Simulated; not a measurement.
**SiGe₂ (triplet): B2PLYP, RPA-PBE over vertical spin and charge gaps and displaced geometries, cc-pVDZ**

How well do these functionals follow the top wave-function level for SiGe₂ (triplet) over vertical spin and charge gaps and displaced geometries?

Method: cc-pVDZ, all electrons in the functionals, frozen cores in the correlation of double hybrids and RPA; program: unnamed code, Gaussian basis.

Plan: B2PLYP, RPA-PBE, at charge 0, triplet; charge 0, singlet; charge 0, quintet; charge 1, doublet; charge 1, quartet; displaced geometry v1; displaced geometry v2 (not every functional at every point).

30 further runs of the same task are left out: 14 that didn't finish, 16 set aside as unsound or not needed. Runs told in other sessions of the task aren't counted.

### Step 1. The geometry

The geometry is a PBE0/def2-TZVP stationary point (not a proven minimum). No spin-orbit coupling is included. The filled d shell of Ge may be among the frozen orbitals whatever the setting's name suggests.

3 atoms, charge 0, spin multiplicity 3.

Atoms are counted from 1 here; the program's logs count them from 0.

Bond lengths: Ge1–Ge2 2.453 Å, Ge1–Si3 2.352 Å, Ge2–Si3 2.352 Å. Angles: Ge2–Ge1–Si3 58.6°, Ge1–Ge2–Si3 58.6°, Ge1–Si3–Ge2 62.9°.

No dispersion term is added.

The geometry shown and the zero of energy belong to the point charge 0, triplet. The yardstick, UCCSD(T), and other wave-function levels (R restricted, U unrestricted, valence and pair active spaces) come from earlier runs.

### Step 2. B2PLYP, charge 0, triplet

in.yaml reads:

```yaml
crystal:
  periodic: [false, false, false]
  atoms:
    - {symbol: Ge, position_ang: [0.000000, 0.325086, 1.226603]}
    - {symbol: Ge, position_ang: [0.000000, 0.325086, -1.226603]}
    - {symbol: Si, position_ang: [0.000000, -1.681598, 0.000000]}
basis:
  gaussian: {orbitals: cc-pVDZ}
magnetization: {spin_polarized: true, initial_magnetization: 2}
hamiltonian: {xc: {name: B2PLYP}}
correlation: {electrons: outside_noble_gas}
```

The run is started by

```bash
$ dft run in.yaml --threads 1 --pin off --events-out ev --progress --plain --max-ram 2393MiB
```

Standard output:

```text
Functional definition: B2PLYP
  name "B2PLYP"
  cite "Grimme, J. Chem. Phys. 124, 034108 (2006) doi:10.1063/1.2148954"
  cite "Becke, Phys. Rev. A 38, 3098 (1988) doi:10.1103/PhysRevA.38.3098"
  cite "Lee, Yang & Parr, Phys. Rev. B 37, 785 (1988) doi:10.1103/PhysRevB.37.785"
  parameter a = 0.53
  parameter c = 0.27
  exchange = (1 - a)*b88_x + a*exact_x
  correlation = (1 - c)*lyp_c + c*(mp2_os + mp2_ss)
843 factors; integrals over basis functions are off by at most 7.9e-4 eV
mean field evaluation 1: about -120882.0178 eV, gradient 5.4e0 eV
mean field evaluation 2: about -120882.0738 eV, gradient 5.3e0 eV
mean field evaluation 4: about -120882.3759 eV, gradient 1.2e0 eV
mean field evaluation 8: about -120882.3940 eV, gradient 3.7e-2 eV
mean field evaluation 16: about -120882.3941 eV, gradient 1.4e-3 eV
mean field evaluation 32: about -120882.3937 eV, gradient 6.0e-2 eV
mean field -120882.39413766 eV, -4442.3460475294 hartree, gradient 6.5e-6 eV, S^2 2.007427; 6 other end points of the search recorded, 0 dependent functions left out
33 core orbitals not correlated: weight in the atoms' cores, before any rotation towards them, 0.999 or more for the frozen orbitals, at most 0.001 for the correlated occupied ones
reference -120882.39426472 eV, -4442.3460521987 hartree; 7, 5 occupied and 32, 34 virtual orbitals, 843 factors
second order -8.37110794 eV of doubles, -0.00000000 eV of singles
Total energy: -120884.65446386 eV, -4442.4291129852 hartree
```

Wall time 13 s (1 thread of Arm Neoverse V2, shared host).

From the report: ⟨S²⟩ of the determinant 2.007 (pure triplet: 2.00).

### Step 3. B2PLYP, charge 0, singlet

Changes to in.yaml since step 2:

```diff
@@ -8,3 +8,3 @@
   gaussian: {orbitals: cc-pVDZ}
-magnetization: {spin_polarized: true, initial_magnetization: 2}
+magnetization: {spin_polarized: true, initial_magnetization: 0}
 hamiltonian: {xc: {name: B2PLYP}}
```

The command is unchanged.

Standard output:

```text
Functional definition: B2PLYP
  name "B2PLYP"
  cite "Grimme, J. Chem. Phys. 124, 034108 (2006) doi:10.1063/1.2148954"
  cite "Becke, Phys. Rev. A 38, 3098 (1988) doi:10.1103/PhysRevA.38.3098"
  cite "Lee, Yang & Parr, Phys. Rev. B 37, 785 (1988) doi:10.1103/PhysRevB.37.785"
  parameter a = 0.53
  parameter c = 0.27
  exchange = (1 - a)*b88_x + a*exact_x
  correlation = (1 - c)*lyp_c + c*(mp2_os + mp2_ss)
843 factors; integrals over basis functions are off by at most 7.9e-4 eV
mean field evaluation 1: about -120881.4027 eV, gradient 6.9e0 eV
mean field evaluation 2: about -120881.4614 eV, gradient 6.7e0 eV
mean field evaluation 4: about -120881.7975 eV, gradient 2.4e0 eV
mean field evaluation 8: about -120881.8544 eV, gradient 3.7e-2 eV
mean field evaluation 16: about -120881.8545 eV, gradient 5.6e-4 eV
mean field evaluation 32: about -120881.8701 eV, gradient 2.4e-1 eV
mean field evaluation 64: about -120882.1555 eV, gradient 9.5e-1 eV
mean field evaluation 96: about -120882.0698 eV, gradient 9.1e-1 eV
mean field evaluation 128: about -120881.4027 eV, gradient 6.9e0 eV
mean field evaluation 160: about -120882.2217 eV, gradient 1.1e0 eV
mean field -120882.33337863 eV, -4442.3438146762 hartree, gradient 2.4e-6 eV, S^2 1.016735; 13 other end points of the search recorded, 0 dependent functions left out
33 core orbitals not correlated: weight in the atoms' cores, before any rotation towards them, 0.999 or more for the frozen orbitals, at most 0.001 for the correlated occupied ones
reference -120882.33350660 eV, -4442.3438193791 hartree; 6, 6 occupied and 33, 33 virtual orbitals, 843 factors
second order -8.13079344 eV of doubles, -0.00000000 eV of singles
Total energy: -120884.52882083 eV, -4442.4244956889 hartree
```

It took 39 s on 1 thread of Arm Neoverse V2, shared host.

From the report: ⟨S²⟩ of the determinant 1.017 (pure singlet: 0.00). The determinant of B2PLYP (⟨S²⟩ 1.02) is far from a pure spin state, so its energy mixes those of several spin states; that is harmless only where they are near-degenerate.

From charge 0, triplet: +0.126 eV.

### Step 4. B2PLYP, charge 1, quartet

Changes to in.yaml since step 3:

```diff
@@ -8,3 +8,4 @@
   gaussian: {orbitals: cc-pVDZ}
-magnetization: {spin_polarized: true, initial_magnetization: 0}
+total_charge: 1
+magnetization: {spin_polarized: true, initial_magnetization: 3}
 hamiltonian: {xc: {name: B2PLYP}}
```

Same command.

Standard output:

```text
Functional definition: B2PLYP
  name "B2PLYP"
  cite "Grimme, J. Chem. Phys. 124, 034108 (2006) doi:10.1063/1.2148954"
  cite "Becke, Phys. Rev. A 38, 3098 (1988) doi:10.1103/PhysRevA.38.3098"
  cite "Lee, Yang & Parr, Phys. Rev. B 37, 785 (1988) doi:10.1103/PhysRevB.37.785"
  parameter a = 0.53
  parameter c = 0.27
  exchange = (1 - a)*b88_x + a*exact_x
  correlation = (1 - c)*lyp_c + c*(mp2_os + mp2_ss)
843 factors; integrals over basis functions are off by at most 7.9e-4 eV
mean field evaluation 1: about -120873.5886 eV, gradient 1.1e1 eV
mean field evaluation 2: about -120873.6620 eV, gradient 1.1e1 eV
mean field evaluation 4: about -120874.7284 eV, gradient 1.5e0 eV
mean field evaluation 8: about -120874.7549 eV, gradient 3.0e-2 eV
mean field evaluation 16: about -120874.7549 eV, gradient 3.4e-4 eV
mean field evaluation 32: about -120874.6591 eV, gradient 1.4e0 eV
mean field -120874.75493443 eV, -4442.0653119887 hartree, gradient 5.3e-6 eV, S^2 3.768206; 6 other end points of the search recorded, 0 dependent functions left out
33 core orbitals not correlated: weight in the atoms' cores, before any rotation towards them, 0.999 or more for the frozen orbitals, at most 0.001 for the correlated occupied ones
reference -120874.75505725 eV, -4442.0653165022 hartree; 7, 4 occupied and 32, 35 virtual orbitals, 843 factors
second order -7.24217914 eV of doubles, -0.00000000 eV of singles
Total energy: -120876.71044562 eV, -4442.1371756993 hartree
```

Wall time 11 s (1 thread of Arm Neoverse V2, shared host).

From the report: ⟨S²⟩ of the determinant 3.768 (pure quartet: 3.75).

From charge 0, triplet: +7.944 eV.

### Step 5. B2PLYP, displaced geometry v1

in.yaml reads:

```yaml
crystal:
  periodic: [false, false, false]
  atoms:
    - {symbol: Ge, position_ang: [-0.007286, 0.324857, 1.239986]}
    - {symbol: Ge, position_ang: [-0.008119, 0.308714, -1.224373]}
    - {symbol: Si, position_ang: [0.039845, -1.638660, -0.040383]}
basis:
  gaussian: {orbitals: cc-pVDZ}
magnetization: {spin_polarized: true, initial_magnetization: 2}
hamiltonian: {xc: {name: B2PLYP}}
correlation: {electrons: outside_noble_gas}
```

Launched as before.

Standard output:

```text
Functional definition: B2PLYP
  name "B2PLYP"
  cite "Grimme, J. Chem. Phys. 124, 034108 (2006) doi:10.1063/1.2148954"
  cite "Becke, Phys. Rev. A 38, 3098 (1988) doi:10.1103/PhysRevA.38.3098"
  cite "Lee, Yang & Parr, Phys. Rev. B 37, 785 (1988) doi:10.1103/PhysRevB.37.785"
  parameter a = 0.53
  parameter c = 0.27
  exchange = (1 - a)*b88_x + a*exact_x
  correlation = (1 - c)*lyp_c + c*(mp2_os + mp2_ss)
843 factors; integrals over basis functions are off by at most 7.5e-4 eV
mean field evaluation 1: about -120881.9574 eV, gradient 5.7e0 eV
mean field evaluation 2: about -120882.0154 eV, gradient 5.6e0 eV
mean field evaluation 4: about -120882.3370 eV, gradient 1.3e0 eV
mean field evaluation 8: about -120882.3577 eV, gradient 5.3e-2 eV
mean field evaluation 16: about -120882.3582 eV, gradient 4.3e-3 eV
mean field evaluation 32: about -120882.3582 eV, gradient 3.7e-6 eV
mean field -120882.35816963 eV, -4442.3447257286 hartree, gradient 3.7e-6 eV, S^2 2.008441; 6 other end points of the search recorded, 0 dependent functions left out
33 core orbitals not correlated: weight in the atoms' cores, before any rotation towards them, 0.999 or more for the frozen orbitals, at most 0.001 for the correlated occupied ones
reference -120882.35829572 eV, -4442.3447303623 hartree; 7, 5 occupied and 32, 34 virtual orbitals, 843 factors
second order -8.34328178 eV of doubles, -0.00000000 eV of singles
Total energy: -120884.61098180 eV, -4442.4275150489 hartree
```

Wall time 13 s (1 thread of Arm Neoverse V2, shared host).

From the report: ⟨S²⟩ of the determinant 2.008 (pure triplet: 2.00).

From charge 0, triplet: +0.043 eV.

### Step 6. B2PLYP, displaced geometry v2

in.yaml reads:

```yaml
crystal:
  periodic: [false, false, false]
  atoms:
    - {symbol: Ge, position_ang: [0.083379, 0.325474, 1.221192]}
    - {symbol: Ge, position_ang: [-0.081495, 0.333847, -1.220420]}
    - {symbol: Si, position_ang: [-0.004874, -1.705260, -0.001997]}
basis:
  gaussian: {orbitals: cc-pVDZ}
magnetization: {spin_polarized: true, initial_magnetization: 2}
hamiltonian: {xc: {name: B2PLYP}}
correlation: {electrons: outside_noble_gas}
```

Launched as before.

Standard output:

```text
Functional definition: B2PLYP
  name "B2PLYP"
  cite "Grimme, J. Chem. Phys. 124, 034108 (2006) doi:10.1063/1.2148954"
  cite "Becke, Phys. Rev. A 38, 3098 (1988) doi:10.1103/PhysRevA.38.3098"
  cite "Lee, Yang & Parr, Phys. Rev. B 37, 785 (1988) doi:10.1103/PhysRevB.37.785"
  parameter a = 0.53
  parameter c = 0.27
  exchange = (1 - a)*b88_x + a*exact_x
  correlation = (1 - c)*lyp_c + c*(mp2_os + mp2_ss)
843 factors; integrals over basis functions are off by at most 7.4e-4 eV
mean field evaluation 1: about -120882.0350 eV, gradient 5.3e0 eV
mean field evaluation 2: about -120882.0897 eV, gradient 5.2e0 eV
mean field evaluation 4: about -120882.3831 eV, gradient 1.1e0 eV
mean field evaluation 8: about -120882.3996 eV, gradient 3.3e-2 eV
mean field evaluation 16: about -120882.3997 eV, gradient 1.0e-3 eV
mean field evaluation 32: about -120882.3997 eV, gradient 4.9e-6 eV
mean field -120882.39971495 eV, -4442.3462524910 hartree, gradient 4.6e-6 eV, S^2 2.007147; 6 other end points of the search recorded, 0 dependent functions left out
33 core orbitals not correlated: weight in the atoms' cores, before any rotation towards them, 0.999 or more for the frozen orbitals, at most 0.000 for the correlated occupied ones
reference -120882.39984225 eV, -4442.3462571692 hartree; 7, 5 occupied and 32, 34 virtual orbitals, 843 factors
second order -8.38212772 eV of doubles, -0.00000000 eV of singles
Total energy: -120884.66301674 eV, -4442.4294272975 hartree
```

Wall time 14 s (1 thread of Arm Neoverse V2, shared host).

From the report: ⟨S²⟩ of the determinant 2.007 (pure triplet: 2.00).

From charge 0, triplet: -0.009 eV.

(Continued in part 2 of 2.)
